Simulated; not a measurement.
**TaN: stress in a strained cell**

TaN is deformed so: equal xx and yy strain of -1 %. What stress and forces result, by LAPW, PAW and all-electron datasets made for the crystal?

Program: an electronic-structure code. Level of theory: DFT PBE, scalar-relativistic. These are calculated values, not measurements.

## Step 1: The system as given

It takes space group P6/mmm (No. 191, hexagonal). The conventional cell has a = 5.185 Å, b = 5.185 Å, c = 2.908 Å, α = 90.00°, β = 90.00°, γ = 120.00°. Ta (site symmetry 6/mmm) is surrounded by 6 N at 2.59 Å and 2 Ta at 2.91 Å. Around Ta (site symmetry -6m2) lie 6 N at 2.09 Å. N (site symmetry mmm) has 6 Ta at 2.09 to 2.59 Å as nearest neighbours.

Coordinates:

```
Ta N
1.0
     5.18500    0.00000    0.00000
    -2.59250    4.49034    0.00000
     0.00000    0.00000    2.90800
Ta N
3 3
Direct
  0.00000 0.00000 0.00000
  0.33333 0.66667 0.50000
  0.66667 0.33333 0.50000
  0.50000 0.00000 0.00000
  0.50000 0.50000 0.00000
  0.00000 0.50000 0.00000
```

Atoms are numbered in the order of the input: Ta1, Ta2, Ta3, N4, N5, N6.

## Step 2: After the deformation

Space group P6/mmm before, P6/mmm after.

## Step 3: All-electron LAPW

The input, input.yaml:

```yaml
crystal:
  lattice:
    - [5.1331492632, 0.0, 0.0]
    - [-2.5665746316, 4.4454376634, 0.0]
    - [0.0, 0.0, 2.908]
  atoms:
    - { symbol: Ta, position: [0.0, 0.0, 0.0] }
    - { symbol: Ta, position: [0.3333333333, 0.6666666667, 0.5] }
    - { symbol: Ta, position: [0.6666666667, 0.3333333333, 0.5] }
    - { symbol: "N", position: [0.5, 0.0, 0.0] }
    - { symbol: "N", position: [0.5, 0.5, 0.0] }
    - { symbol: "N", position: [0.0, 0.5, 0.0] }
kpoints:
  mp_grid: { grid: [5, 5, 8] }
  band_path:
    path:
      - [0.0, 0.0, 0.0]
      - [0.5, 0.0, 0.0]
      - [0.3333333333, 0.3333333333, 0.0]
      - [0.0, 0.0, 0.0]
      - [0.0, 0.0, 0.5]
      - [0.5, 0.0, 0.5]
      - [0.3333333333, 0.3333333333, 0.5]
      - [0.0, 0.0, 0.5]
      - [0.5, 0.0, 0.5]
    npoints: 5
scf:
  occupations: { method: fermi_dirac, width: 0.03 }
hamiltonian:
  xc: pbe
  pseudopotentials: { kind: all_electron, lapw: { basis_error: 0.0005 } }
output:
  forces: true
  stress: true
  eigenvalues: true
```

On the command line:

```
$ dft run input.yaml --threads 2 --pin off --max-ram 6144MiB --backend cpu --events-out ev --progress --plain --runs-dir out
```

The log of the run:

```text
LAPW: plane waves up to 10.772 Å⁻¹, error target 5.0e-4 eV per atom; small_component_spin mean_spin; N in spheres of 0.872 Å, 7 of its electrons in bands, Dirac shells []; Ta in spheres of 1.204 Å, 45 of its electrons in bands, Dirac shells []
Engine: dft
Pseudopotentials: kind: all_electron
Pseudopotential: Ta, LAPW, valence charge 45, Koelling and Harmon's equation, gaussian nucleus
Pseudopotential: N, LAPW, valence charge 7, Koelling and Harmon's equation, gaussian nucleus
Functional definition: PBE
  parameter kappa = 0.804
  parameter beta = 0.06672455060314922
  exchange = pbe_x(kappa = kappa, mu = beta*pi^2/3)
  correlation = pbe_c(beta = beta)
Crystal: 6 atoms, lattice volume = 66.358 Å³
Basis set: ecut = 442.1093755418341 eV, 1371 PW (Γ), exchange–correlation at level 2
Bands: 94, of which v1, the nominal top of the filled ones, is band 78 counted from 1 (77 counted from 0)
Symmetry: 24 space group operations
Space group: P6/mmm (ITA 191), of the structure as read, at distance tolerance 4.0e-5 Å
k-points: 25 of 200
Non-local potential: Ta, projectors of the file, none
Non-local potential: N, projectors of the file, none
Initial density: superposition of atomic densities (chi_scale 0.1, normalization cell, long waves kept (reshape's long-wave potential 0.03 eV rms))
Initial wavefunctions: plane waves of lowest kinetic energy (no species holds an atomic orbital)
Functional: x = pbe(κ = 0.804, μ = 0.2195149727645171), c = pbe(β = 0.06672455060314922)
iter 1 solved again at ethr=1.18e-2 eV; its pass at ethr=1.00e-1 eV (dr2=1.84e1 eV) is discarded
SCF iter   1: F=—  HF=-1278188.627658 eV  |F-HF|=—  |Δ(HF+E_count)|=         —  Δρ=1.49e-1  dr2=1.84e1  ethr=1.18e-2  ⟨swp⟩=2.0  Hψ=14451  notcnv=0
preconditioner: auto → Resta (q_TF=auto, 3.146 Å⁻¹)  ε∞=4.4  [insulator: Δε(μ)=0.154 eV  Ē_g=23.456 eV  σ=0.030 eV  W_gap=0.75  n_scr=32 (ndim 8)  ℏωp=43.2 eV  f_vac=0.000  D(μ)=1.26/eV (n_scr^D=6)  ε∞_Penn≈4.4]
iter 2 solved again at ethr=3.34e-4 eV; its pass at ethr=1.18e-2 eV (dr2=5.21e-1 eV) is discarded
SCF iter   2: F=—  HF=-1278182.242764 eV  |F-HF|=—  |Δ(HF+E_count)|=    6.38e0  Δρ=3.12e-2  dr2=5.21e-1  ethr=3.34e-4  ⟨swp⟩=2.0  Hψ=11848  notcnv=0
preconditioner: auto → Kerker (q_TF=auto, 3.146 Å⁻¹)  [metal: Δε(μ)=0.062 eV  Ē_g=24.387 eV  σ=0.030 eV  W_gap=0.44  n_scr=32 (ndim 8)  ℏωp=43.2 eV  f_vac=0.000  D(μ)=1.22/eV (n_scr^D=6)]
SCF iter   3: F=—  HF=-1278181.975564 eV  |F-HF|=—  |Δ(HF+E_count)|=   2.67e-1  Δρ=3.21e-2  dr2=8.16e-1  ethr=3.34e-4  ⟨swp⟩=3.0  Hψ=7562  notcnv=0
SCF iter   4: F=—  HF=-1278181.927547 eV  |F-HF|=—  |Δ(HF+E_count)|=         —  Δρ=1.06e-2  dr2=8.94e-2  ethr=3.34e-4  ⟨swp⟩=2.0  Hψ=7142  notcnv=0
the basis was enlarged: its passes take 2.5 MiB over the memory plan, 2 of 2 planned eigensolver slots
SCF iter   5: F=—  HF=-1278181.840802 eV  |F-HF|=—  |Δ(HF+E_count)|=   8.67e-2  Δρ=3.92e-3  dr2=8.78e-3  ethr=5.73e-5  ⟨swp⟩=2.0  Hψ=7407  notcnv=0
SCF iter   6: F=—  HF=-1278181.843101 eV  |F-HF|=—  |Δ(HF+E_count)|=   2.30e-3  Δρ=1.66e-3  dr2=2.25e-3  ethr=5.63e-6  ⟨swp⟩=2.0  Hψ=7034  notcnv=0
SCF iter   7: F=—  HF=-1278181.842065 eV  |F-HF|=—  |Δ(HF+E_count)|=   1.04e-3  Δρ=9.44e-4  dr2=7.84e-4  ethr=1.44e-6  ⟨swp⟩=2.0  Hψ=7028  notcnv=0
SCF iter   8: F=—  HF=-1278181.841861 eV  |F-HF|=—  |Δ(HF+E_count)|=   2.04e-4  Δρ=5.87e-4  dr2=3.06e-4  ethr=5.02e-7  ⟨swp⟩=2.0  Hψ=7028  notcnv=0
SCF iter   9: F=—  HF=-1278181.841811 eV  |F-HF|=—  |Δ(HF+E_count)|=   5.01e-5  Δρ=3.95e-4  dr2=1.39e-4  ethr=1.96e-7  ⟨swp⟩=2.0  Hψ=7028  notcnv=0
SCF iter  10: F=—  HF=-1278181.841776 eV  |F-HF|=—  |Δ(HF+E_count)|=   3.51e-5  Δρ=7.01e-5  dr2=4.71e-6  ethr=8.94e-8  ⟨swp⟩=2.0  Hψ=7028  notcnv=0
SCF iter  11: F=—  HF=-1278181.841776 eV  |F-HF|=—  |Δ(HF+E_count)|=   1.51e-7  Δρ=3.00e-5  dr2=7.99e-7  ethr=3.02e-9  ⟨swp⟩=2.0  Hψ=7028  notcnv=0
SCF iter  12: F=—  HF=-1278181.841776 eV  |F-HF|=—  |Δ(HF+E_count)|=   8.89e-8  Δρ=1.60e-5  dr2=2.15e-7  ethr=5.12e-10  ⟨swp⟩=3.0  Hψ=7117  notcnv=0
SCF iter  13: F=-1278181.841776 eV  HF=-1278181.841776 eV  |F-HF|=2.17e-8  |Δ(HF+E_count)|=   8.52e-8  Δρ=4.12e-6  dr2=1.46e-8  ethr=1.38e-10  ⟨swp⟩=2.0  Hψ=7028  notcnv=0
SCF 1 converged in 13 iterations: F = -1278181.841776 eV  dr2 = 1.46e-8
NSCF: frozen V_eff on 41 k-points
SCF converged after 13 iterations
Free energy (F): -1278181.841776 eV
Harris-Foulkes:  -1278181.841776 eV  (|F-HF|=2.17e-8)
Internal energy: -1278181.840488 eV  (E = F + TS)
E sigma→0 (E₀):  -1278181.841132 eV
Entropy (-TS):   -0.001288 eV (-0.215 meV/atom)
Fermi energy:    25.194888 eV
--- Per-component energies (eV) ---
  E_band       = -17373.220895
  E_kinetic    = 1426286.992163
  E_xc         = -26439.006907
  E_electrostatic = -2678029.825744  (all electrons and nuclei)
  E_smearing   = -0.001288  (= −TS)
  E_closure    = 0.000000  (closes the sum)
  E_atoms      = -1278123.336214  (free atoms, spherical and without spin; not in F)
  Σ components = -1278181.841776   (vs F -1278181.841776, Δ=0.00e0)
  Basis errors (estimates in eV, not in F): energy 2.0e-4 per atom: plane waves 1.8e-4 (1.0e-4 summed), levels above the bands 3.6e-155, relativity 1.5e-8, radial functions 1.9e-5, core shells 3.2e-11; eigenvalues (radial functions only) 1.5e-6; not estimated: angular momenta, meshes, grids; target (lapw.basis_error) 5.0e-4; muffin-tin radii N 0.872 Å, Ta 1.204 Å
--- Forces (eV/Å), atoms counted from 1 ---
  atom   1  Ta     0.00000000     0.00000000     0.00000000
  atom   2  Ta     0.00000000    -0.00000000     0.00000000
  atom   3  Ta     0.00000000     0.00000000     0.00000000
  atom   4  N     -0.00000000    -0.00000000     0.00000000
  atom   5  N     -0.00000000     0.00000000     0.00000000
  atom   6  N      0.00000000     0.00000000     0.00000000
  max |Σ_I F_I| component: 3.70e-17 eV/Å
--- Stress (GPa, compression-positive) ---
       17.075663      -0.000000       0.000000
        0.000000      17.075663       0.000000
        0.000000       0.000000      15.948906
  P = ⅓ Tr σ = 16.7001 GPa (167.001 kbar)
--- Band table (eV; the first three rows and the last of 25) ---
  k-point 0: bands = ["-510.7048", "-510.7048", "-510.5515", "-371.2441", "-371.2441", "-371.2441", "-371.2441", "-371.1908", "-371.1908", "-371.1024", "-371.1024", "-371.0095", "-352.2963", "-352.2963", "-352.2963", "-192.8109", "-192.8109", "-192.8109", "-192.8109", "-192.7753", "-192.7753", "-192.7753", "-192.7753", "-192.7506", "-192.7506", "-192.6767", "-192.6767", "-192.5957", "-192.5957", "-192.5755", "-43.9992", "-43.9440", "-43.6337", "-10.9662", "-10.9662", "-10.5427", "-10.5427", "-10.3378", "-10.1893", "-10.1893", "-10.1825", "-9.4547", "4.2278", "4.2616", "4.2726", "4.2726", "4.2917", "4.2917", "4.2999", "4.3002", "4.3042", "4.3042", "4.3117", "4.3117", "4.3524", "4.3751", "4.4126", "4.4131", "4.5162", "4.5162", "4.5521", "4.5521", "4.6033", "6.5969", "9.9894", "9.9894", "14.7842", "17.9005", "17.9005", "18.8260", "18.8260", "19.4969", "21.9343", "22.2182", "22.2182", "22.6684", "23.1612", "23.9476", "23.9476", "25.9479", "25.9479", "26.6209", "27.4351", "27.4351", "28.5340", "28.5340", "28.5636", "28.8666", "28.8666", "33.4193", "33.4193", "33.6248", "34.5919", "34.5919"]
  k-point 1: bands = ["-510.7048", "-510.7048", "-510.5515", "-371.2441", "-371.2441", "-371.2441", "-371.2441", "-371.1908", "-371.1908", "-371.1024", "-371.1024", "-371.0095", "-352.2963", "-352.2963", "-352.2963", "-192.8109", "-192.8109", "-192.8109", "-192.8109", "-192.7753", "-192.7753", "-192.7753", "-192.7753", "-192.7506", "-192.7506", "-192.6767", "-192.6767", "-192.5957", "-192.5957", "-192.5755", "-43.9921", "-43.9371", "-43.6282", "-10.9423", "-10.9423", "-10.5173", "-10.5173", "-10.4877", "-10.3153", "-10.1876", "-10.1876", "-9.5542", "4.2333", "4.2625", "4.2691", "4.2691", "4.2972", "4.2972", "4.3002", "4.3003", "4.3076", "4.3076", "4.3122", "4.3122", "4.3447", "4.3669", "4.4126", "4.4133", "4.5152", "4.5152", "4.5559", "4.5559", "4.5960", "6.9513", "9.8131", "9.8131", "15.3590", "17.9009", "17.9009", "18.7452", "18.7452", "19.3279", "21.4293", "21.4293", "21.9397", "22.7435", "23.8163", "24.2918", "24.2918", "25.8466", "25.8466", "26.7902", "27.7074", "27.7074", "28.3016", "28.3016", "28.7250", "29.6999", "29.6999", "32.6786", "32.6786", "34.2348", "35.2224", "35.2224"]
  k-point 2: bands = ["-510.7048", "-510.7048", "-510.5515", "-371.2441", "-371.2441", "-371.2441", "-371.2441", "-371.1908", "-371.1908", "-371.1024", "-371.1024", "-371.0095", "-352.2963", "-352.2963", "-352.2963", "-192.8109", "-192.8109", "-192.8109", "-192.8109", "-192.7753", "-192.7753", "-192.7753", "-192.7753", "-192.7506", "-192.7506", "-192.6767", "-192.6767", "-192.5957", "-192.5957", "-192.5755", "-43.9750", "-43.9206", "-43.6149", "-10.8841", "-10.8841", "-10.8343", "-10.6249", "-10.4515", "-10.4515", "-10.1879", "-10.1879", "-9.7882", "4.2426", "4.2590", "4.2590", "4.2644", "4.3005", "4.3008", "4.3022", "4.3022", "4.3130", "4.3130", "4.3271", "4.3276", "4.3276", "4.3491", "4.4126", "4.4137", "4.5127", "4.5127", "4.5651", "4.5651", "4.5792", "7.8664", "9.3956", "9.3956", "16.8652", "17.7018", "17.7018", "18.1941", "18.6505", "18.6505", "20.6440", "20.6440", "22.9327", "23.1005", "24.3881", "24.3881", "25.0499", "25.0499", "25.5168", "27.2470", "28.2828", "28.2828", "28.7788", "28.7788", "29.1428", "31.0832", "31.0832", "31.3503", "31.3503", "34.9431", "36.1794", "36.1794"]
  k-point 24: bands = ["-510.7048", "-510.7048", "-510.5515", "-371.2441", "-371.2441", "-371.2441", "-371.2441", "-371.1908", "-371.1908", "-371.1024", "-371.1024", "-371.0095", "-352.2963", "-352.2963", "-352.2963", "-192.8109", "-192.8109", "-192.8109", "-192.8109", "-192.7753", "-192.7753", "-192.7753", "-192.7753", "-192.7506", "-192.7506", "-192.6767", "-192.6767", "-192.5957", "-192.5957", "-192.5755", "-43.9295", "-43.9185", "-43.5961", "-11.2132", "-11.1481", "-10.8561", "-10.6379", "-10.5067", "-10.2881", "-10.2083", "-10.1936", "-10.0817", "4.2344", "4.2580", "4.2713", "4.2717", "4.2800", "4.2816", "4.2870", "4.3020", "4.3201", "4.3227", "4.3382", "4.3446", "4.3480", "4.3534", "4.4125", "4.4143", "4.5090", "4.5092", "4.5583", "4.5775", "4.5777", "8.7519", "9.1361", "9.3737", "16.8693", "17.5272", "17.8144", "17.9091", "18.4850", "18.6903", "19.3003", "21.2702", "21.6034", "22.2080", "23.1877", "23.2984", "27.0735", "27.3160", "28.2110", "28.2375", "28.4741", "28.9871", "29.2408", "29.6203", "31.4571", "31.6893", "31.8647", "32.2309", "33.2744", "34.1067", "34.4261", "35.4979"]
```

Run time: 2 min. Hardware: 2 threads of Arm Neoverse V1, shared host; peak memory 0.83 GiB.

In short: pressure 16.70 GPa; no gap.

## Step 4: PAW on the default files

The input, input.yaml:

```yaml
crystal:
  lattice:
    - [5.1331492632, 0.0, 0.0]
    - [-2.5665746316, 4.4454376634, 0.0]
    - [0.0, 0.0, 2.908]
  atoms:
    - { symbol: Ta, position: [0.0, 0.0, 0.0] }
    - { symbol: Ta, position: [0.3333333333, 0.6666666667, 0.5] }
    - { symbol: Ta, position: [0.6666666667, 0.3333333333, 0.5] }
    - { symbol: "N", position: [0.5, 0.0, 0.0] }
    - { symbol: "N", position: [0.5, 0.5, 0.0] }
    - { symbol: "N", position: [0.0, 0.5, 0.0] }
kpoints:
  mp_grid: { grid: [5, 5, 8] }
scf:
  occupations: { method: fermi_dirac, width: 0.03 }
hamiltonian:
  xc: pbe
  pseudopotentials: { kind: paw }
output:
  forces: true
  stress: true
  eigenvalues: true
  efg: { contact_densities: true }
```

On the command line:

```
$ dft run input.yaml --threads 2 --pin off --max-ram 6144MiB --backend cpu --events-out ev --progress --plain --runs-dir out
```

The log of the run:

```text
Ta: output.efg is read without spin–orbit coupling, which moves field gradients at and beside such atoms by some per cent and up to a factor of two; PAW files take it under magnetization.noncollinear and magnetization.spin_orbit
Engine: dft
Pseudopotentials: kind: paw
Pseudopotential: Ta, paw, valence charge 13, recommended cutoff 420 eV (normal)
Pseudopotential: N, paw, valence charge 5, recommended cutoff 420 eV (normal)
Functional definition: PBE
  parameter kappa = 0.804
  parameter beta = 0.06672455060314922
  exchange = pbe_x(kappa = kappa, mu = beta*pi^2/3)
  correlation = pbe_c(beta = beta)
Crystal: 6 atoms, lattice volume = 66.358 Å³
Basis set: ecut = 420 eV, 1287 PW (Γ), exchange–correlation on 72×72×40 points (8 copies of the dense FFT grid, shifted against one another)
Bands: 33, of which v1, the nominal top of the filled ones, is band 27 counted from 1 (26 counted from 0)
Symmetry: 24 space group operations
Space group: P6/mmm (ITA 191), of the structure as read, at distance tolerance 4.0e-5 Å
k-points: 25 of 200
Non-local potential: Ta, projectors of the file, l = 0: 3, l = 1: 2, l = 2: 2, l = 3: 1
Non-local potential: N, projectors of the file, l = 0: 2, l = 1: 2, l = 2: 1
PAW form: soft (Blöchl's): semilocal exchange-correlation on the pseudo side does not see the compensation charge
PAW one-centre angular grid: Ta, 590 points (default); XC on 64 Gauss nodes
PAW one-centre angular grid: N, 110 points (default); XC on 64 Gauss nodes
Initial density: superposition of atomic densities (neutral atoms: chi_scale 0, normalization atom), corrected by the library's trained network
Initial wavefunctions: pseudopotential atomic-orbital guess
Functional: x = pbe(κ = 0.804, μ = 0.2195149727645171), c = pbe(β = 0.06672455060314922)
SCF iter   1: F=—  HF=-30952.932648 eV  |F-HF|=—  |Δ(HF+E_count)|=         —  Δρ=1.04e-2  dr2=1.18e-1  ethr=1.77e-3  ⟨swp⟩=5.9  Hψ=3436  notcnv=0
preconditioner: auto → Resta (q_TF=auto, 2.636 Å⁻¹)  ε∞=7.9  [insulator: Δε(μ)=0.141 eV  Ē_g=9.489 eV  σ=0.030 eV  W_gap=0.82  n_scr=26 (ndim 8)  ℏωp=25.0 eV  f_vac=0.000  D(μ)=0.48/eV (n_scr^D=0)  ε∞_Penn≈7.9]
SCF iter   2: F=—  HF=-30952.912082 eV  |F-HF|=—  |Δ(HF+E_count)|=   2.06e-2  Δρ=4.04e-3  dr2=8.75e-3  ethr=2.18e-4  ⟨swp⟩=2.2  Hψ=1237  notcnv=0  defer=23
SCF iter   3: F=—  HF=-30952.911008 eV  |F-HF|=—  |Δ(HF+E_count)|=   1.07e-3  Δρ=1.86e-3  dr2=1.94e-3  ethr=1.62e-5  ⟨swp⟩=2.1  Hψ=1007  notcnv=0  defer=24
SCF iter   4: F=—  HF=-30952.910793 eV  |F-HF|=—  |Δ(HF+E_count)|=   2.15e-4  Δρ=3.06e-4  dr2=5.75e-5  ethr=3.58e-6  ⟨swp⟩=2.6  Hψ=1371  notcnv=0  defer=24
SCF iter   5: F=—  HF=-30952.910785 eV  |F-HF|=—  |Δ(HF+E_count)|=   8.20e-6  Δρ=1.51e-4  dr2=1.51e-5  ethr=1.07e-7  ⟨swp⟩=2.0  Hψ=1177  notcnv=0  defer=24
SCF iter   6: F=—  HF=-30952.910782 eV  |F-HF|=—  |Δ(HF+E_count)|=   2.12e-6  Δρ=2.41e-5  dr2=3.83e-7  ethr=2.80e-8  ⟨swp⟩=2.0  Hψ=1075  notcnv=0  defer=24
SCF iter   7: F=-30952.910782 eV  HF=-30952.910782 eV  |F-HF|=1.24e-8  |Δ(HF+E_count)|=   1.83e-8  Δρ=4.91e-6  dr2=1.65e-8  ethr=1.85e-10  ⟨swp⟩=8.9  Hψ=3413  notcnv=0
SCF 1 converged in 7 iterations: F = -30952.910782 eV  dr2 = 1.65e-8
SCF converged after 7 iterations
Free energy (F): -30952.910782 eV
Harris-Foulkes:  -30952.910782 eV  (|F-HF|=1.24e-8)
Internal energy: -30952.909478 eV  (E = F + TS)
E sigma→0 (E₀):  -30952.910130 eV
Entropy (-TS):   -0.001305 eV (-0.217 meV/atom)
Fermi energy:    20.119752 eV
--- Per-component energies (eV) ---
  E_band       = -190.154111
  E_kinetic    = 1504.913346
  E_local      = -2016.920433  (includes V_loc(G=0)·N_el)
  E_nonlocal   = 181.562906
  E_hartree    = 693.716320
  E_xc         = -840.749415
  E_vxc        = -848.291026  (∫ρ·V_xc dr)
  E_paw        = -25573.601732  (= ΣΔE_a)
  E_vpaw       = -398.851693  (= ΣTr[D̂ρ^β])
  E_aug_tail   = 0.000802  (compensation charges beyond the density's cutoff)
  E_ewald      = -4901.831272
  E_smearing   = -0.001305  (= −TS)
  E_closure    = 0.000000  (closes the sum)
  Σ components = -30952.910782   (vs F -30952.910782, Δ=0.00e0)
--- Forces (eV/Å), atoms counted from 1 ---
  atom   1  Ta     0.00000000    -0.00000000     0.00000000
  atom   2  Ta     0.00000000    -0.00000000     0.00000000
  atom   3  Ta     0.00000000     0.00000000     0.00000000
  atom   4  N     -0.00000000     0.00000000     0.00000000
  atom   5  N     -0.00000000    -0.00000000     0.00000000
  atom   6  N      0.00000000     0.00000000     0.00000000
  max |Σ_I F_I| component: 2.96e-30 eV/Å
--- Stress (GPa, compression-positive) ---
       17.039934       0.000000       0.000000
        0.000000      17.039934       0.000000
        0.000000       0.000000      16.032127
  P = ⅓ Tr σ = 16.7040 GPa (167.040 kbar)
--- PAW observables at the nuclei: V_zz in 10²¹ V/m², potentials from the cell's mean, atoms counted from 1 ---
  atom   1  Ta V_zz =   -45.647308   η = 0.0000   by run symmetry: allowed
            electrostatic potential = -14499.870084 V   contact ρ = 8154418.094536 e/Å³
  atom   2  Ta V_zz =   -39.145010   η = 0.0000   by run symmetry: allowed
            electrostatic potential = -14500.343829 V   contact ρ = 8154476.881350 e/Å³
  atom   3  Ta V_zz =   -39.145010   η = 0.0000   by run symmetry: allowed
            electrostatic potential = -14500.343829 V   contact ρ = 8154476.881350 e/Å³
  atom   4  N  V_zz =    +3.072217   η = 0.8149   by run symmetry: allowed
            electrostatic potential = -529.581278 V   contact ρ = 1414.606674 e/Å³
  atom   5  N  V_zz =    +3.072217   η = 0.8149   by run symmetry: allowed
            electrostatic potential = -529.581278 V   contact ρ = 1414.606674 e/Å³
  atom   6  N  V_zz =    +3.072217   η = 0.8149   by run symmetry: allowed
            electrostatic potential = -529.581278 V   contact ρ = 1414.606674 e/Å³
--- Band table (eV; the first three rows and the last of 25) ---
  k-point 0: bands = ["-49.0568", "-49.0012", "-48.7257", "-16.0262", "-16.0262", "-15.6103", "-15.6103", "-15.3962", "-15.2702", "-15.2702", "-15.2397", "-14.5198", "1.4954", "4.8743", "4.8743", "9.7056", "12.8185", "12.8185", "13.7396", "13.7396", "14.4255", "16.8533", "17.1330", "17.1330", "17.5900", "18.0928", "18.8727", "18.8727", "20.8805", "20.8805", "21.5476", "22.3576", "22.3576"]
  k-point 1: bands = ["-49.0497", "-48.9944", "-48.7203", "-16.0023", "-16.0023", "-15.5847", "-15.5847", "-15.5469", "-15.3732", "-15.2686", "-15.2686", "-14.6198", "1.8542", "4.6945", "4.6945", "10.2789", "12.8183", "12.8183", "13.6606", "13.6606", "14.2530", "16.3459", "16.3459", "16.8616", "17.6659", "18.7470", "19.2157", "19.2157", "20.7758", "20.7758", "21.7167", "22.6298", "22.6298"]
  k-point 2: bands = ["-49.0324", "-48.9777", "-48.7070", "-15.9438", "-15.9438", "-15.8948", "-15.6840", "-15.5179", "-15.5179", "-15.2694", "-15.2694", "-14.8546", "2.7753", "4.2706", "4.2706", "11.7828", "12.6187", "12.6187", "13.1147", "13.5689", "13.5689", "15.5629", "15.5629", "17.8567", "18.0253", "19.3148", "19.3148", "19.9716", "19.9716", "20.4473", "22.1730", "23.2049", "23.2049"]
  k-point 24: bands = ["-48.9866", "-48.9755", "-48.6883", "-16.2747", "-16.2089", "-15.9155", "-15.6965", "-15.5650", "-15.3463", "-15.2970", "-15.2819", "-15.1483", "3.6267", "4.0233", "4.2675", "11.7912", "12.4477", "12.7324", "12.8307", "13.4052", "13.6099", "14.2148", "16.1884", "16.5236", "17.1340", "18.1125", "18.2241", "22.0014", "22.2344", "23.1374", "23.1656", "23.3922", "23.9129"]
```

Wall time 3.6 s (2 threads of Arm Neoverse V1, shared host); peak memory 0.41 GiB.

This run gives: pressure 16.70 GPa; no gap; Vzz Ta1 -45.6 (η = 0.00), Ta2 -39.1 (η = 0.00), N4 3.07 (η = 0.81) (10²¹ V/m²).

(Part 1 of 2 ends here.)
